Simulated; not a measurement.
# In3Cu: sliding across a plane, part 2 of 3

This session takes In3Cu and sets out to relax the cell and slide the crystal rigidly across a (1 1 0) plane.

DFT PBE, scalar-relativistic, plane waves, PAW. Earlier steps stand in the parts before.

### Step 5. The undisturbed cell

The input, input.yaml:

```yaml
crystal:
  lattice:
    - [0.0, 0.0, -4.4976159298]
    - [-4.4976159298, 4.4976159298, 0.0]
    - [8.9952318595, 8.9952318595, 0.0]
  atoms:
    - { symbol: In, position: [0.5, 0.25, 0.125] }
    - { symbol: In, position: [0.5, 0.75, 0.375] }
    - { symbol: In, position: [0.5, 0.25, 0.625] }
    - { symbol: In, position: [0.5, 0.75, 0.875] }
    - { symbol: In, position: [0.5, 0.25, 0.375] }
    - { symbol: In, position: [0.5, 0.75, 0.625] }
    - { symbol: In, position: [0.5, 0.25, 0.875] }
    - { symbol: In, position: [0.5, 0.75, 0.125] }
    - { symbol: In, position: [0.0, 0.0, 0.25] }
    - { symbol: In, position: [0.0, 0.5, 0.5] }
    - { symbol: In, position: [0.0, 0.0, 0.75] }
    - { symbol: In, position: [0.0, 0.5, 0.0] }
    - { symbol: Cu, position: [1.0, 0.5, 0.25] }
    - { symbol: Cu, position: [1.0, 0.0, 0.5] }
    - { symbol: Cu, position: [1.0, 0.5, 0.75] }
    - { symbol: Cu, position: [1.0, 0.0, 0.0] }
basis:
  ecutwfc: 420
kpoints:
  mp_grid: { grid: [10, 8, 4] }
hamiltonian:
  xc: pbe
scf:
  occupations: { method: gaussian, width: 0.15 }
output:
  forces: true
  stress: true
  eigenvalues: true
  write_density: true
  write_potential: true
  elf: true
  volumetric_format: npy
```

On the command line:

```
dft run input.yaml --threads 2 --pin off --max-ram 5120MiB --backend cpu --events-out ev --progress --plain --runs-dir out
```

Standard output:

```text
Warning: RAYON_NUM_THREADS=2 ignored (pool sized by the plan → 2); use --threads N
Engine: dft, aarch64-unknown-linux-gnu
Pseudopotentials: kind: paw
Pseudopotential: In, paw, valence charge 13, recommended cutoff 420 eV (normal), In.paw
Pseudopotential: Cu, paw, valence charge 19, recommended cutoff 420 eV (normal), Cu.paw
Functional definition: PBE
  parameter kappa = 0.804
  parameter beta = 0.06672455060314922
  exchange = pbe_x(kappa = kappa, mu = beta*pi^2/3)
  correlation = pbe_c(beta = beta)
Crystal: 16 atoms, lattice volume = 363.921 Å³
Basis set: ecut = 420 eV, 7073 PW (Γ), exchange–correlation on 64×90×180 points (8 copies of the dense FFT grid, shifted against one another)
Bands: 140, of which v1, the nominal top of the filled ones, is band 116 counted from 1 (115 counted from 0)
Symmetry: 32 space group operations
Space group: Pm-3m (ITA 221), of the structure as read, at distance tolerance 7.1e-5 Å
k-points: 90 of 320
Non-local potential: In, projectors of the file, l = 0: 2, l = 1: 2, l = 2: 2, l = 3: 2
Non-local potential: Cu, projectors of the file, l = 0: 3, l = 1: 2, l = 2: 3, l = 3: 1
PAW form: soft (Blöchl's): semilocal exchange-correlation on the pseudo side does not see the compensation charge
PAW one-centre angular grid: In, 590 points (default); XC on 64 Gauss nodes
PAW one-centre angular grid: Cu, 590 points (default); XC on 64 Gauss nodes
Initial density: superposition of atomic densities (neutral atoms: chi_scale 0, normalization atom), corrected by the library's trained network
Initial wavefunctions: pseudopotential atomic-orbital guess
Functional: x = pbe(κ = 0.804, μ = 0.2195149727645171), c = pbe(β = 0.06672455060314922)
SCF iter   1: F=—  HF=-93672.038580 eV  |F-HF|=—  |Δ(HF+E_count)|=         —  Δρ=1.10e-3  dr2=6.54e-3  ethr=1.77e-3  ⟨swp⟩=6.4  Hψ=47431  notcnv=0  defer=70
preconditioner: auto → Kerker (q_TF=auto, 2.531 Å⁻¹)  [metal: Δε(μ)=0.010 eV  Ē_g=13.265 eV  σ=0.150 eV  W_gap=0.04  n_scr=100 (ndim 8)  ℏωp=27.5 eV  f_vac=0.000  D(μ)=6.38/eV (n_scr^D=42)]
SCF iter   2: F=—  HF=-93672.039991 eV  |F-HF|=—  |Δ(HF+E_count)|=   1.41e-3  Δρ=7.38e-4  dr2=4.01e-3  ethr=2.82e-6  ⟨swp⟩=2.3  Hψ=22363  notcnv=0  defer=69
SCF iter   3: F=—  HF=-93672.039842 eV  |F-HF|=—  |Δ(HF+E_count)|=   1.48e-4  Δρ=6.81e-4  dr2=1.54e-3  ethr=1.73e-6  ⟨swp⟩=2.0  Hψ=14823  notcnv=0  defer=69
SCF iter   4: F=—  HF=-93672.039589 eV  |F-HF|=—  |Δ(HF+E_count)|=   2.53e-4  Δρ=1.03e-4  dr2=3.55e-5  ethr=6.66e-7  ⟨swp⟩=2.0  Hψ=15948  notcnv=0  defer=69
SCF iter   5: F=—  HF=-93672.039612 eV  |F-HF|=—  |Δ(HF+E_count)|=   2.25e-5  Δρ=4.50e-5  dr2=5.25e-6  ethr=1.53e-8  ⟨swp⟩=2.0  Hψ=21278  notcnv=0  defer=69
SCF iter   6: F=—  HF=-93672.039613 eV  |F-HF|=—  |Δ(HF+E_count)|=   1.47e-6  Δρ=1.64e-5  dr2=1.13e-6  ethr=2.26e-9  ⟨swp⟩=2.0  Hψ=18664  notcnv=0  defer=69
SCF iter   7: F=-93672.039613 eV  HF=-93672.039613 eV  |F-HF|=5.10e-8  |Δ(HF+E_count)|=   7.67e-8  Δρ=4.05e-6  dr2=7.48e-8  ethr=4.31e-11  ⟨swp⟩=10.9  Hψ=91755  notcnv=0
SCF 1 converged in 7 iterations: F = -93672.039613 eV  dr2 = 7.48e-8
SCF converged after 7 iterations
Free energy (F): -93672.039613 eV
Harris-Foulkes:  -93672.039613 eV  (|F-HF|=5.10e-8)
Internal energy: -93671.967852 eV  (E = F + TS)
E sigma→0 (E₀):  -93672.003733 eV
Entropy (-TS):   -0.071761 eV (-4.485 meV/atom)
Fermi energy:    11.020328 eV
--- Per-component energies (eV) ---
  E_band       = -2018.796398
  E_kinetic    = 4098.335602
  E_local      = -33453.264154  (includes V_loc(G=0)·N_el)
  E_nonlocal   = 5987.783779
  E_hartree    = 14232.351819
  E_xc         = -2940.024657
  E_vxc        = -1649.216997  (∫ρ·V_xc dr)
  E_paw        = -56517.294882  (= ΣΔE_a)
  E_vpaw       = -5467.173261  (= ΣTr[D̂ρ^β])
  E_aug_tail   = 0.001552  (compensation charges beyond the density's cutoff)
  E_ewald      = -25079.856911
  E_smearing   = -0.071761  (= −TS)
  E_closure    = 0.000000  (closes the sum)
  Σ components = -93672.039613   (vs F -93672.039613, Δ=0.00e0)
--- Forces (eV/Å), atoms counted from 1 ---
  atom   1  In     0.00000000     0.00000000    -0.00000000
  atom   2  In     0.00000000     0.00000000     0.00000000
  atom   3  In     0.00000000     0.00000000     0.00000000
  atom   4  In     0.00000000     0.00000000    -0.00000000
  atom   5  In     0.00000000     0.00000000     0.00000000
  atom   6  In     0.00000000     0.00000000     0.00000000
  atom   7  In     0.00000000     0.00000000     0.00000000
  atom   8  In     0.00000000     0.00000000     0.00000000
  atom   9  In     0.00000000     0.00000000     0.00000000
  atom  10  In     0.00000000     0.00000000     0.00000000
  atom  11  In    -0.00000000     0.00000000     0.00000000
  atom  12  In    -0.00000000     0.00000000     0.00000000
  atom  13  Cu     0.00000000     0.00000000    -0.00000000
  atom  14  Cu     0.00000000     0.00000000     0.00000000
  atom  15  Cu     0.00000000     0.00000000     0.00000000
  atom  16  Cu     0.00000000     0.00000000    -0.00000000
  max |Σ_I F_I| component: 3.23e-27 eV/Å
--- Stress (GPa, compression-positive) ---
       -0.194957       0.000000      -0.000000
        0.000000      -0.194957       0.000000
       -0.000000       0.000000       0.025166
  P = ⅓ Tr σ = -0.1216 GPa (-1.216 kbar)
--- Band table (eV; the first three rows and the last of 90) ---
  k-point 0: bands = ["-101.2059", "-101.2059", "-101.2059", "-101.2059", "-58.5991", "-58.5991", "-58.5991", "-58.5991", "-58.5986", "-58.5986", "-58.5986", "-58.5986", "-58.5986", "-58.5986", "-58.5986", "-58.5986", "-3.9389", "-3.9299", "-3.9299", "-3.9267", "-3.8543", "-3.8543", "-3.8386", "-3.8386", "-3.8014", "-3.8014", "-3.7665", "-3.7665", "-3.7503", "-3.7503", "-3.7116", "-3.7074", "-3.6915", "-3.6675", "-3.6675", "-3.6266", "-3.6023", "-3.6023", "-3.5858", "-3.5858", "-3.5822", "-3.5564", "-3.5564", "-3.5469", "-3.5298", "-3.5298", "-3.5163", "-3.5001", "-3.5001", "-3.4924", "-3.4924", "-3.4901", "-3.4841", "-3.4841", "-3.4625", "-3.4511", "-3.4511", "-3.4263", "-3.4263", "-3.4248", "-3.4248", "-3.4152", "-3.4021", "-3.3969", "-3.3957", "-3.3957", "-3.3600", "-3.3600", "-3.3084", "-3.3084", "-3.2967", "-3.2967", "-3.2639", "-3.2190", "-3.2190", "-3.2149", "1.4007", "2.3768", "2.3768", "4.6750", "5.3606", "5.3606", "6.2612", "6.2612", "6.5936", "6.5936", "6.6947", "8.0444", "8.0454", "8.3871", "8.3871", "8.4309", "8.4309", "8.4367", "8.4367", "8.5327", "8.5327", "8.6198", "8.6198", "8.6199", "8.6555", "8.6965", "8.6965", "8.7358", "8.7890", "8.7890", "8.8485", "9.2118", "9.2120", "9.2120", "10.2695", "10.2715", "10.4819", "10.4819", "10.6205", "10.6205", "11.5336", "11.9151", "11.9151", "13.2323", "13.2887", "13.9087", "13.9087", "13.9651", "13.9651", "14.0253", "14.0253", "14.3269", "14.3269", "14.7011", "14.7011", "14.8511", "15.0949", "15.0949", "15.1262", "15.5439", "15.5439", "15.9345", "15.9345", "16.0426"]
  k-point 1: bands = ["-101.2059", "-101.2059", "-101.2059", "-101.2059", "-58.5991", "-58.5991", "-58.5991", "-58.5991", "-58.5986", "-58.5986", "-58.5986", "-58.5986", "-58.5986", "-58.5986", "-58.5986", "-58.5986", "-3.9298", "-3.9251", "-3.9211", "-3.9149", "-3.8869", "-3.8747", "-3.8543", "-3.8266", "-3.8138", "-3.8042", "-3.7570", "-3.7404", "-3.7357", "-3.7188", "-3.7081", "-3.7068", "-3.7006", "-3.6828", "-3.6666", "-3.6463", "-3.6243", "-3.6168", "-3.6058", "-3.5848", "-3.5623", "-3.5509", "-3.5459", "-3.5403", "-3.5378", "-3.5283", "-3.5159", "-3.5102", "-3.5008", "-3.4963", "-3.4907", "-3.4894", "-3.4816", "-3.4660", "-3.4639", "-3.4475", "-3.4380", "-3.4365", "-3.4337", "-3.4236", "-3.4167", "-3.4165", "-3.4054", "-3.4038", "-3.4024", "-3.3859", "-3.3631", "-3.3381", "-3.3354", "-3.3033", "-3.2834", "-3.2711", "-3.2632", "-3.2292", "-3.2291", "-3.2240", "1.4615", "1.9498", "2.9201", "4.2464", "5.4169", "5.5492", "5.8678", "6.1555", "6.7576", "7.0772", "7.1133", "7.8371", "7.9735", "8.2867", "8.3983", "8.4239", "8.4339", "8.4444", "8.4570", "8.4970", "8.5564", "8.5670", "8.5781", "8.6135", "8.6575", "8.6761", "8.7311", "8.7453", "8.7789", "8.8037", "8.8715", "8.9780", "8.9991", "9.3326", "9.6601", "10.0724", "10.4314", "10.6946", "10.8339", "11.2710", "11.8477", "11.8985", "12.7786", "12.8344", "12.8533", "13.0431", "13.6492", "13.9601", "14.0063", "14.0948", "14.1279", "14.2388", "14.3634", "14.3712", "14.6989", "15.1052", "15.2880", "15.5082", "15.5113", "15.5568", "15.5729", "15.6867", "15.8934", "16.0018"]
  k-point 2: bands = ["-101.2059", "-101.2059", "-101.2059", "-101.2059", "-58.5991", "-58.5991", "-58.5991", "-58.5991", "-58.5986", "-58.5986", "-58.5986", "-58.5986", "-58.5986", "-58.5986", "-58.5986", "-58.5986", "-3.9107", "-3.9107", "-3.9068", "-3.9068", "-3.8952", "-3.8952", "-3.8793", "-3.8793", "-3.7759", "-3.7759", "-3.7669", "-3.7669", "-3.6986", "-3.6986", "-3.6979", "-3.6979", "-3.6803", "-3.6803", "-3.6763", "-3.6763", "-3.6518", "-3.6518", "-3.6091", "-3.6091", "-3.5506", "-3.5506", "-3.5462", "-3.5462", "-3.5049", "-3.5049", "-3.5013", "-3.5013", "-3.4932", "-3.4932", "-3.4928", "-3.4928", "-3.4894", "-3.4894", "-3.4746", "-3.4746", "-3.4272", "-3.4272", "-3.4259", "-3.4259", "-3.4190", "-3.4190", "-3.4087", "-3.4087", "-3.3853", "-3.3853", "-3.3628", "-3.3628", "-3.3020", "-3.3020", "-3.2587", "-3.2587", "-3.2583", "-3.2583", "-3.2388", "-3.2388", "1.6444", "1.6444", "3.5627", "3.5627", "5.5858", "5.5858", "5.8148", "5.8148", "7.3234", "7.3234", "7.6428", "7.6428", "7.8289", "7.8289", "8.4277", "8.4277", "8.4299", "8.4299", "8.4658", "8.4658", "8.5082", "8.5082", "8.5952", "8.5952", "8.6640", "8.6640", "8.7654", "8.7654", "8.8010", "8.8010", "8.8430", "8.8430", "9.0313", "9.0313", "9.6373", "9.6373", "10.6028", "10.6028", "11.8754", "11.8754", "12.0069", "12.0069", "12.3025", "12.3025", "12.6539", "12.6539", "14.1131", "14.1131", "14.1185", "14.1185", "14.2066", "14.2066", "14.2374", "14.2374", "14.3841", "14.3841", "15.5323", "15.5323", "15.7916", "15.7916", "15.9417", "15.9417", "16.0437", "16.0437"]
  k-point 89: bands = ["-101.2059", "-101.2059", "-101.2059", "-101.2059", "-58.5991", "-58.5991", "-58.5991", "-58.5991", "-58.5986", "-58.5986", "-58.5986", "-58.5986", "-58.5986", "-58.5986", "-58.5986", "-58.5986", "-3.7698", "-3.7698", "-3.7698", "-3.7698", "-3.7439", "-3.7439", "-3.7439", "-3.7439", "-3.7367", "-3.7367", "-3.7367", "-3.7367", "-3.6620", "-3.6620", "-3.6620", "-3.6620", "-3.6377", "-3.6377", "-3.6377", "-3.6377", "-3.6244", "-3.6244", "-3.6244", "-3.6244", "-3.5909", "-3.5909", "-3.5909", "-3.5909", "-3.5312", "-3.5312", "-3.5312", "-3.5312", "-3.5096", "-3.5096", "-3.5096", "-3.5096", "-3.5079", "-3.5079", "-3.5079", "-3.5079", "-3.4763", "-3.4763", "-3.4763", "-3.4763", "-3.4257", "-3.4257", "-3.4257", "-3.4257", "-3.4220", "-3.4220", "-3.4220", "-3.4220", "-3.3827", "-3.3827", "-3.3827", "-3.3827", "-3.3388", "-3.3388", "-3.3388", "-3.3388", "4.2380", "4.2380", "4.2380", "4.2380", "5.0372", "5.0372", "5.0372", "5.0372", "6.2383", "6.2383", "6.2383", "6.2383", "7.4215", "7.4215", "7.4215", "7.4215", "8.4061", "8.4061", "8.4061", "8.4061", "8.4383", "8.4383", "8.4383", "8.4383", "8.6652", "8.6652", "8.6652", "8.6652", "8.7976", "8.7976", "8.7976", "8.7976", "8.8727", "8.8727", "8.8727", "8.8727", "10.8736", "10.8736", "10.8736", "10.8736", "11.6772", "11.6772", "11.6772", "11.6772", "12.9517", "12.9517", "12.9517", "12.9517", "13.8954", "13.8954", "13.8954", "13.8954", "14.7024", "14.7024", "14.7024", "14.7024", "15.4953", "15.4953", "15.4953", "15.4953", "16.7430", "16.7430", "16.7430", "16.7430"]
```

Wall time 3.5 min (2 threads of Arm Neoverse V1, shared host); peak memory 3 GiB.

Density in a lattice plane of the grid's cell (edges 6.36 and 12.72 Å, at 0.000 of the third edge), which holds In and Cu.

Ten even steps from ' ' (0.07 e/Å³) to '@' (70.31 e/Å³):
```
                        
                        
                        
                        
..        ..@@..        
                        
                        
                        
                        
@@..        ..        ..
                        
                        
                        
                        
..        ..@@..        
                        
                        
                        
                        
@@..        ..        ..
```
Columns run along the first of these edges and rows up along the second, over one cell in 12 and 20 even steps from the bottom left corner. Atoms in the plane (fractional): In at (1.00, 0.25), In at (0.50, 0.50), In at (1.00, 0.75), In at (0.50, 1.00), Cu at (0.50, 0.25), Cu at (1.00, 0.50), Cu at (0.50, 0.75), Cu at (0.00, 0.00).

ELF in the same plane.

Ten even steps from ' ' (0.00) to '@' (0.93):
```
::....::::::..::::::....
::::....::::::::::....::
::::::....::::::....::::
..::::::....::....::::::
  ..::::..--@@--..::::..
..::::::....::....::::::
::::::....::::::....::::
::::....::::::::::....::
::....::::::..::::::....
@@--..::::..  ..::::..--
::....::::::..::::::....
::::....::::::::::....::
::::::....::::::....::::
..::::::....::....::::::
  ..::::..--@@--..::::..
..::::::....::....::::::
::::::....::::::....::::
::::....::::::::::....::
::....::::::..::::::....
@@--..::::..  ..::::..--
```
Columns run along the first of these edges and rows up along the second, over one cell in 12 and 20 even steps from the bottom left corner. Atoms in the plane (fractional): In at (1.00, 0.25), In at (0.50, 0.50), In at (1.00, 0.75), In at (0.50, 1.00), Cu at (0.50, 0.25), Cu at (1.00, 0.50), Cu at (0.50, 0.75), Cu at (0.00, 0.00).

Both are smooth fields of the valence electrons: close to the nuclei they are not physical.

The cell is repeated 4 times, 16 atoms in all. The reference gives a free energy of -93672.0396 eV, pressure -0.12 GPa, largest force 0.000 eV/Å and gap on the mesh none (metal).

### Step 6. Next: sliding across a plane

The cut lies on the cell's a–b face, a (1 1 0) plane of area 28.61 Å², between layers 1.59 Å apart (Cu, In below, In above); the cell is 12.7 Å thick. Vector c is tilted by f times 1·a + 0·b (length 4.498 Å) with the atoms' Cartesian places fixed: one unrelaxed fault per cell.

### Step 7. At f = 0.200

The input, input.yaml:

```yaml
crystal:
  lattice:
    - [0.0, 0.0, -4.4976159298]
    - [-4.4976159298, 4.4976159298, 0.0]
    - [8.9952318595, 8.9952318595, -0.899523186]
  atoms:
    - { symbol: In, position: [0.4875, 0.25, 0.0625] }
    - { symbol: In, position: [0.4375, 0.75, 0.3125] }
    - { symbol: In, position: [0.3875, 0.25, 0.5625] }
    - { symbol: In, position: [0.3375, 0.75, 0.8125] }
    - { symbol: In, position: [0.4375, 0.25, 0.3125] }
    - { symbol: In, position: [0.3875, 0.75, 0.5625] }
    - { symbol: In, position: [0.3375, 0.25, 0.8125] }
    - { symbol: In, position: [0.4875, 0.75, 0.0625] }
    - { symbol: In, position: [-0.0375, 0.0, 0.1875] }
    - { symbol: In, position: [-0.0875, 0.5, 0.4375] }
    - { symbol: In, position: [-0.1375, 0.0, 0.6875] }
    - { symbol: In, position: [-0.1875, 0.5, 0.9375] }
    - { symbol: Cu, position: [0.9625, 0.5, 0.1875] }
    - { symbol: Cu, position: [0.9125, 0.0, 0.4375] }
    - { symbol: Cu, position: [0.8625, 0.5, 0.6875] }
    - { symbol: Cu, position: [0.8125, 0.0, 0.9375] }
basis:
  ecutwfc: 420
kpoints:
  mp_grid: { grid: [10, 8, 4] }
hamiltonian:
  xc: pbe
scf:
  occupations: { method: gaussian, width: 0.15 }
output:
  forces: true
  stress: true
  eigenvalues: true
```

On the command line:

```
dft run input.yaml --threads 2 --pin off --max-ram 5120MiB --backend cpu --events-out ev --progress --plain --runs-dir out
```

Standard output (excerpt; [...] marks lines left out):

```text
Warning: RAYON_NUM_THREADS=2 ignored (pool sized by the plan → 2); use --threads N
[...]
[... 4 set-up lines as earlier in the session ...]
[...]
Crystal: 16 atoms, lattice volume = 363.921 Å³
[...]
  atom   5  In    -0.01935380    -0.01866496    -0.03188279
  atom   6  In     0.01740515     0.01896609     0.01608227
  atom   7  In     0.03487456     0.08521152     0.17856099
  atom   8  In     0.45788148     1.50058937     1.29540326
[...]
--- Stress (GPa, compression-positive) ---
        1.557432      -0.240413       0.768485
       -0.240413       1.557432       0.768485
        0.768485       0.768485       0.993428
  P = ⅓ Tr σ = 1.3694 GPa (13.694 kbar)
--- Band table (eV; the first three rows and the last of 110) ---
[...]
```

Run time: 6.6 min. Hardware: 2 threads of Arm Neoverse V1, shared host; peak memory 3.5 GiB.

### Step 8. Point f = 0.400

The input, input.yaml:

```yaml
crystal:
  lattice:
    - [0.0, 0.0, -4.4976159298]
    - [-4.4976159298, 4.4976159298, 0.0]
    - [8.9952318595, 8.9952318595, -1.7990463719]
  atoms:
    - { symbol: In, position: [0.475, 0.25, 0.0625] }
    - { symbol: In, position: [0.375, 0.75, 0.3125] }
    - { symbol: In, position: [0.275, 0.25, 0.5625] }
    - { symbol: In, position: [0.175, 0.75, 0.8125] }
    - { symbol: In, position: [0.375, 0.25, 0.3125] }
    - { symbol: In, position: [0.275, 0.75, 0.5625] }
    - { symbol: In, position: [0.175, 0.25, 0.8125] }
    - { symbol: In, position: [0.475, 0.75, 0.0625] }
    - { symbol: In, position: [-0.075, 0.0, 0.1875] }
    - { symbol: In, position: [-0.175, 0.5, 0.4375] }
    - { symbol: In, position: [-0.275, 0.0, 0.6875] }
    - { symbol: In, position: [-0.375, 0.5, 0.9375] }
    - { symbol: Cu, position: [0.925, 0.5, 0.1875] }
    - { symbol: Cu, position: [0.825, 0.0, 0.4375] }
    - { symbol: Cu, position: [0.725, 0.5, 0.6875] }
    - { symbol: Cu, position: [0.625, 0.0, 0.9375] }
basis:
  ecutwfc: 420
kpoints:
  mp_grid: { grid: [10, 8, 4] }
hamiltonian:
  xc: pbe
scf:
  occupations: { method: gaussian, width: 0.15 }
output:
  forces: true
  stress: true
  eigenvalues: true
```

On the command line:

```
dft run input.yaml --threads 2 --pin off --max-ram 5120MiB --backend cpu --events-out ev --progress --plain --runs-dir out
```

Standard output (excerpt; [...] marks lines left out):

```text
Warning: RAYON_NUM_THREADS=2 ignored (pool sized by the plan → 2); use --threads N
[...]
[... 4 set-up lines as earlier in the session ...]
[...]
Crystal: 16 atoms, lattice volume = 363.921 Å³
[...]
  atom   5  In    -0.03525573    -0.02956838    -0.01150082
  atom   6  In     0.01386326     0.03299334     0.01029611
  atom   7  In     0.09139456     0.19396069     0.08809379
  atom   8  In     2.62471709     6.40244105     1.81455533
[...]
--- Stress (GPa, compression-positive) ---
        8.362753      -0.524223       1.547374
       -0.524223       8.362753       1.547374
        1.547374       1.547374       0.226131
  P = ⅓ Tr σ = 5.6505 GPa (56.505 kbar)
--- Band table (eV; the first three rows and the last of 110) ---
[...]
```

Run time: 6.5 min. Hardware: 2 threads of Arm Neoverse V1, shared host; peak memory 3.5 GiB.

(Continued in part 3 of 3.)
